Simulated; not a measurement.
# TaN: one atom moved over a plane

The task, for TaN: map the energy of atom 2 (N) over a plane.

Program: an electronic-structure code. Level of theory: DFT r2SCAN, scalar-relativistic, plane waves, PAW. These are calculated values, not measurements.

**1. The system as given**

Symmetry: P-6m2, No. 187, hexagonal system. The conventional cell has a = 2.938 Å, b = 2.938 Å, c = 2.883 Å, α = 90.00°, β = 90.00°, γ = 120.00°. Ta (site symmetry -6m2) is surrounded by 6 N at 2.23 Å. N (site symmetry -6m2) is surrounded by 6 Ta at 2.23 Å.

Structure file:

```cif
data_structure
_symmetry_space_group_name_H-M 'P 1'
_symmetry_Int_Tables_number 1
_cell_length_a 2.9380
_cell_length_b 2.9380
_cell_length_c 2.8830
_cell_angle_alpha 90.000
_cell_angle_beta 90.000
_cell_angle_gamma 120.000
_cell_volume 21.55
loop_
_atom_site_label
_atom_site_type_symbol
_atom_site_fract_x
_atom_site_fract_y
_atom_site_fract_z
_atom_site_occupancy
Ta1 Ta 0.33333 0.66667 0.50000 1
N1 N 0.00000 0.00000 0.00000 1
```

The cell is taken as given, not relaxed at this level.

**2. The reference cell**

Reference values: F = -10331.8043 eV; pressure -0.24 GPa; largest force 0.000 eV/Å; gap on the mesh none (metal). It was computed beforehand with the settings of the runs below.

**3. Next: one atom moved over a plane**

Atom 2 (N) is moved by p along (0.707, 0.707, 0.000) and q along (0.000, 0.000, 1.000) (Å), all else fixed; its images in the other cells move with it. Points alike by symmetry are run once.

**4. At p = -0.300, q = -0.300**

input.yaml

```yaml
crystal:
  lattice:
    - [2.9379988584, 0.0, 0.0]
    - [-1.4689994292, 2.5443816477, 0.0]
    - [0.0, 0.0, 2.883]
  atoms:
    - { symbol: Ta, position: [0.3333333333, 0.6666666667, 0.5] }
    - { symbol: "N", position: [-0.1138892619, -0.0833727262, -0.1040582726] }
basis:
  ecutwfc: 500
kpoints:
  mp_grid: { grid: [18, 18, 16] }
hamiltonian:
  xc: r2scan
scf:
  occupations: { method: gaussian, width: 0.15 }
output:
  forces: true
  stress: true
  eigenvalues: true
```

Command:

```bash
$ dft run input.yaml --threads 1 --pin off --max-ram 2560MiB --backend cpu --events-out ev --progress --plain --runs-dir out
```

The log of the run (excerpt; [...] marks lines left out):

```text
Warning: RAYON_NUM_THREADS=1 ignored (pool sized by the plan → 1); use --threads N
[...]
Pseudopotentials: kind: paw
Pseudopotential: Ta, paw, valence charge 13, recommended cutoff 500 eV (meta_gga), Ta.paw
Pseudopotential: N, paw, valence charge 5, recommended cutoff 500 eV (meta_gga), N.paw
Functional definition: r2SCAN
[...]
Crystal: 2 atoms, lattice volume = 21.552 Å³
Basis set: ecut = 500 eV, 551 PW (Γ), exchange–correlation on 96×96×96 points (64 copies of the dense FFT grid, shifted against one another)
Bands: 13, of which v1, the nominal top of the filled ones, is band 9 counted from 1 (8 counted from 0)
Symmetry: 1 space group operations
Space group: P1 (ITA 1), of the structure as read, at distance tolerance 2.8e-5 Å
k-points: 2596 of 5184 (time reversal used)
[...]
SCF iter   1: F=—  HF=-10330.163177 eV  |F-HF|=—  |Δ(HF+E_count)|=         —  Δρ=1.28e-2  dr2=1.30e-2  dr2_τ=1.67e-1  ethr=1.77e-3  ⟨swp⟩=5.6  Hψ=192836  notcnv=0
[...]
SCF iter   7: F=-10330.266918 eV  HF=-10330.266918 eV  |F-HF|=4.24e-8  |Δ(HF+E_count)|=   7.09e-8  Δρ=1.67e-5  dr2=6.39e-8  dr2_τ=5.03e-9  ethr=5.56e-10  ⟨swp⟩=6.3  Hψ=167859  notcnv=0
[...]
SCF converged after 7 iterations
Free energy (F): -10330.266918 eV
[...]
E sigma→0 (E₀):  -10330.266605 eV
Entropy (-TS):   -0.000627 eV (-0.313 meV/atom)
Fermi energy:    20.501920 eV
[...]
--- Forces (eV/Å), atoms counted from 1 ---
  atom   1  Ta    -4.83489168    -3.46136679    -6.21991622
  atom   2  N      4.83494977     3.46140070     6.22002194
[...]
--- Stress (GPa, compression-positive) ---
       44.053988      17.274363      32.698844
       17.274363      17.849671      21.277637
       32.698835      21.277636      45.181604
  P = ⅓ Tr σ = 35.6951 GPa (356.951 kbar)
--- Band table (eV; the first three rows and the last of 2596) ---
  k-point 0: bands = ["-49.9782", "-15.8802", "-15.5183", "-15.4193", "1.4616", "13.6248", "14.6041", "15.1012", "19.3734", "20.9817", "23.5175", "24.6452", "25.7600"]
[...]
```

Run time: 87 s. Hardware: 1 thread of Oxide Virtual Turin-like (Zen 5), shared host; peak memory 1.4 GiB.

**5. p = -0.300, q = 0.000**

Edit input.yaml of step 4 so:

```diff
@@ -7,3 +7,3 @@
     - { symbol: Ta, position: [0.3333333333, 0.6666666667, 0.5] }
-    - { symbol: "N", position: [-0.1138892619, -0.0833727262, -0.1040582726] }
+    - { symbol: "N", position: [-0.1138892619, -0.0833727262, 0.0] }
 basis:
```

Command:

```bash
$ dft run input.yaml --threads 1 --pin off --max-ram 2560MiB --backend cpu --events-out ev --progress --plain --runs-dir out
```

The log of the run (excerpt; [...] marks lines left out):

```text
Warning: RAYON_NUM_THREADS=1 ignored (pool sized by the plan → 1); use --threads N
[...]
Pseudopotentials: kind: paw
Pseudopotential: Ta, paw, valence charge 13, recommended cutoff 500 eV (meta_gga), Ta.paw
Pseudopotential: N, paw, valence charge 5, recommended cutoff 500 eV (meta_gga), N.paw
Functional definition: r2SCAN
[...]
Crystal: 2 atoms, lattice volume = 21.552 Å³
Basis set: ecut = 500 eV, 551 PW (Γ), exchange–correlation on 96×96×96 points (64 copies of the dense FFT grid, shifted against one another)
Bands: 13, of which v1, the nominal top of the filled ones, is band 9 counted from 1 (8 counted from 0)
Symmetry: 2 space group operations
Space group: Pm (ITA 6), of the structure as read, at distance tolerance 2.8e-5 Å
k-points: 1476 of 5184 (time reversal used)
[...]
the search or the solves at the SCF's close seem to have found levels that the self-consistency loop had missed (the run counts 1). By its estimate they hold under 1e-12 electrons; where the run keeps them, the occupations were computed again with them
[...]
SCF converged after 8 iterations
Free energy (F): -10331.170222 eV
[...]
E sigma→0 (E₀):  -10331.169590 eV
Entropy (-TS):   -0.001265 eV (-0.632 meV/atom)
Fermi energy:    20.320913 eV
[...]
--- Forces (eV/Å), atoms counted from 1 ---
  atom   1  Ta    -3.37600054    -2.71045027     0.00000000
  atom   2  N      3.37602454     2.71046454     0.00000000
[...]
--- Stress (GPa, compression-positive) ---
       12.320874       5.669495       0.000000
        5.669490       6.129829       0.000000
        0.000000       0.000000      22.413728
  P = ⅓ Tr σ = 13.6215 GPa (136.215 kbar)
--- Band table (eV; the first three rows and the last of 1476) ---
  k-point 0: bands = ["-50.1414", "-15.8745", "-15.5922", "-15.5801", "1.4154", "14.5705", "15.2221", "16.6999", "17.1726", "20.9485", "23.9854", "24.4716", "24.7544"]
[...]
```

Wall time 88 s (1 thread of Oxide Virtual Turin-like (Zen 5), shared host); peak memory 0.97 GiB.

**6. p = 0.000, q = -0.300**

Edit input.yaml of step 5 so:

```diff
@@ -7,3 +7,3 @@
     - { symbol: Ta, position: [0.3333333333, 0.6666666667, 0.5] }
-    - { symbol: "N", position: [-0.1138892619, -0.0833727262, 0.0] }
+    - { symbol: "N", position: [0.0, 0.0, -0.1040582726] }
 basis:
```

Command:

```bash
$ dft run input.yaml --threads 1 --pin off --max-ram 2560MiB --backend cpu --events-out ev --progress --plain --runs-dir out
```

The log of the run (excerpt; [...] marks lines left out):

```text
Warning: RAYON_NUM_THREADS=1 ignored (pool sized by the plan → 1); use --threads N
[...]
Pseudopotentials: kind: paw
Pseudopotential: Ta, paw, valence charge 13, recommended cutoff 500 eV (meta_gga), Ta.paw
Pseudopotential: N, paw, valence charge 5, recommended cutoff 500 eV (meta_gga), N.paw
Functional definition: r2SCAN
[...]
Crystal: 2 atoms, lattice volume = 21.552 Å³
Basis set: ecut = 500 eV, 551 PW (Γ), exchange–correlation on 96×96×96 points (64 copies of the dense FFT grid, shifted against one another)
Bands: 13, of which v1, the nominal top of the filled ones, is band 9 counted from 1 (8 counted from 0)
Symmetry: 6 space group operations
Space group: P3m1 (ITA 156), of the structure as read, at distance tolerance 2.8e-5 Å
k-points: 522 of 5184 (time reversal used)
[...]
SCF iter   1: F=—  HF=-10331.000959 eV  |F-HF|=—  |Δ(HF+E_count)|=         —  Δρ=1.19e-2  dr2=1.05e-2  dr2_τ=1.38e-1  ethr=1.77e-3  ⟨swp⟩=5.7  Hψ=36989  notcnv=0
[...]
SCF iter   7: F=-10331.100645 eV  HF=-10331.100645 eV  |F-HF|=1.38e-9  |Δ(HF+E_count)|=   8.38e-9  Δρ=6.88e-6  dr2=7.77e-9  dr2_τ=1.25e-9  ethr=5.56e-10  ⟨swp⟩=6.2  Hψ=33550  notcnv=0
[...]
SCF converged after 7 iterations
Free energy (F): -10331.100645 eV
[...]
E sigma→0 (E₀):  -10331.100141 eV
Entropy (-TS):   -0.001010 eV (-0.505 meV/atom)
Fermi energy:    20.593786 eV
[...]
--- Forces (eV/Å), atoms counted from 1 ---
  atom   1  Ta    -0.00000000     0.00000000    -4.93942314
  atom   2  N      0.00000000     0.00000000     4.93941167
[...]
--- Stress (GPa, compression-positive) ---
       18.505178       0.000000       0.000000
       -0.000000      18.505178      -0.000000
        0.000000      -0.000000      19.308023
  P = ⅓ Tr σ = 18.7728 GPa (187.728 kbar)
--- Band table (eV; the first three rows and the last of 522) ---
  k-point 0: bands = ["-50.0334", "-15.7617", "-15.5066", "-15.5066", "1.4346", "14.1260", "14.7634", "14.7634", "19.1351", "22.6625", "23.4750", "23.4750", "25.7812"]
[...]
```

It took 21 s on 1 thread of Oxide Virtual Turin-like (Zen 5), shared host; peak memory 0.6 GiB.

**7. At p = 0.300, q = -0.300**

Edit input.yaml of step 6 so:

```diff
@@ -7,3 +7,3 @@
     - { symbol: Ta, position: [0.3333333333, 0.6666666667, 0.5] }
-    - { symbol: "N", position: [0.0, 0.0, -0.1040582726] }
+    - { symbol: "N", position: [0.1138892619, 0.0833727262, -0.1040582726] }
 basis:
@@ -20 +20,5 @@
   eigenvalues: true
+  write_density: true
+  write_potential: true
+  elf: true
+  volumetric_format: npy
```

Command:

```bash
$ dft run input.yaml --threads 1 --pin off --max-ram 2560MiB --backend cpu --events-out ev --progress --plain --runs-dir out
```

The log of the run (excerpt; [...] marks lines left out):

```text
[...]
SCF converged after 7 iterations
Free energy (F): -10330.456568 eV
[...]
E sigma→0 (E₀):  -10330.455754 eV
Entropy (-TS):   -0.001627 eV (-0.814 meV/atom)
Fermi energy:    20.679854 eV
[...]
--- Forces (eV/Å), atoms counted from 1 ---
  atom   1  Ta     2.10039218     3.40124907    -5.53226246
  atom   2  N     -2.10039511    -3.40127182     5.53233090
[...]
--- Stress (GPa, compression-positive) ---
       15.557309      -7.968165     -10.018486
       -7.968169      40.613079     -20.851546
      -10.018497     -20.851554      37.661893
  P = ⅓ Tr σ = 31.2774 GPa (312.774 kbar)
--- Band table (eV; the first three rows and the last of 2596) ---
  k-point 0: bands = ["-49.9951", "-15.8009", "-15.5537", "-15.4396", "1.4199", "13.9057", "14.7625", "15.1357", "19.1646", "21.4359", "22.4227", "24.7507", "25.7320"]
[...]
```

Run time: 2.7 min. Hardware: 1 thread of Oxide Virtual Turin-like (Zen 5), shared host; peak memory 1.4 GiB.

Density in a lattice plane of the grid's cell (edges 2.94 and 2.88 Å, at 0.083 of the third edge), which holds N.

Ten even steps from ' ' (0.15 e/Å³) to '@' (3.65 e/Å³):
```
##%%@@@@@@%%**++--::..                  ..::==++
%%@@@@@@@@@@##++--::..                  ..::==**
%%@@@@@@@@@@##++--::..                  ..::==**
##%%@@@@@@%%**==--::..                  ..::--++
++**######**==--::....                  ....::==
--==++++====--::....                    ....::::
::::::--::::::......                      ......
..................                            ..
                        ......                  
                      ..........                
                        ......                  
                                                
                                                
                                                
                                                
............                                    
..::::::::::....                            ....
----======--::::..                        ....::
==++******++==::....                      ..::--
**##%%%%%%##++==::..                    ..::--==
```
Columns run along the first of these edges and rows up along the second, over one cell in 24 and 20 even steps from the bottom left corner. Atoms in the plane (fractional): N at (0.11, 0.90).

ELF in the same plane.

Ten even steps from '0' (0.09) to '9' (0.80):
```
631135899975210002478998
520024799975200002578998
631135899874200002478998
865467999863100002468999
988889998642100001357899
999999987531000001245789
889998865321000001124578
677776543211111111122345
444444321111222222112233
222222111112233322211111
001100000112233322211111
000000000112222222211110
111111100011122211111111
333333211000111111111222
566665432100000000112344
889988754210000000123467
999999986421000001235678
999999998642100001246789
988889999763200002357899
865567999874200002468999
```
Columns run along the first of these edges and rows up along the second, over one cell in 24 and 20 even steps from the bottom left corner. Atoms in the plane (fractional): N at (0.11, 0.90).

Both are smooth fields of the valence electrons: close to the nuclei they are not physical.

Outside the cores ELF peaks at 0.83 in the shell around N, 0.6 Å from N; 0.81 beside N, off the lines to its neighbours, 0.7 Å from N; 0.77 between the atoms, 1.7 Å from Ta.

**8. p = 0.300, q = 0.000**

Edit input.yaml of step 7 so:

```diff
@@ -7,3 +7,3 @@
     - { symbol: Ta, position: [0.3333333333, 0.6666666667, 0.5] }
-    - { symbol: "N", position: [0.1138892619, 0.0833727262, -0.1040582726] }
+    - { symbol: "N", position: [0.1138892619, 0.0833727262, 0.0] }
 basis:
@@ -20,5 +20 @@
   eigenvalues: true
-  write_density: true
-  write_potential: true
-  elf: true
-  volumetric_format: npy
```

Command:

```bash
$ dft run input.yaml --threads 1 --pin off --max-ram 2560MiB --backend cpu --events-out ev --progress --plain --runs-dir out
```

The log of the run (excerpt; [...] marks lines left out):

```text
[...]
SCF converged after 8 iterations
Free energy (F): -10331.264325 eV
[...]
E sigma→0 (E₀):  -10331.263443 eV
Entropy (-TS):   -0.001763 eV (-0.881 meV/atom)
Fermi energy:    20.430612 eV
[...]
--- Forces (eV/Å), atoms counted from 1 ---
  atom   1  Ta     2.01742070     2.67237501     0.00000000
  atom   2  N     -2.01744123    -2.67241169     0.00000000
[...]
--- Stress (GPa, compression-positive) ---
        4.259592      -0.461930       0.000000
       -0.461929       9.869224       0.000000
        0.000000       0.000000      16.845375
  P = ⅓ Tr σ = 10.3247 GPa (103.247 kbar)
--- Band table (eV; the first three rows and the last of 1476) ---
  k-point 0: bands = ["-50.1583", "-15.8671", "-15.5998", "-15.5845", "1.3972", "14.9241", "15.6331", "16.5570", "16.9261", "21.3037", "22.6478", "24.1076", "24.8295"]
[...]
```

Run time: 43 s. Hardware: 1 thread of Oxide Virtual Turin-like (Zen 5), shared host; peak memory 0.98 GiB.

(Part 1 of 2 ends here.)
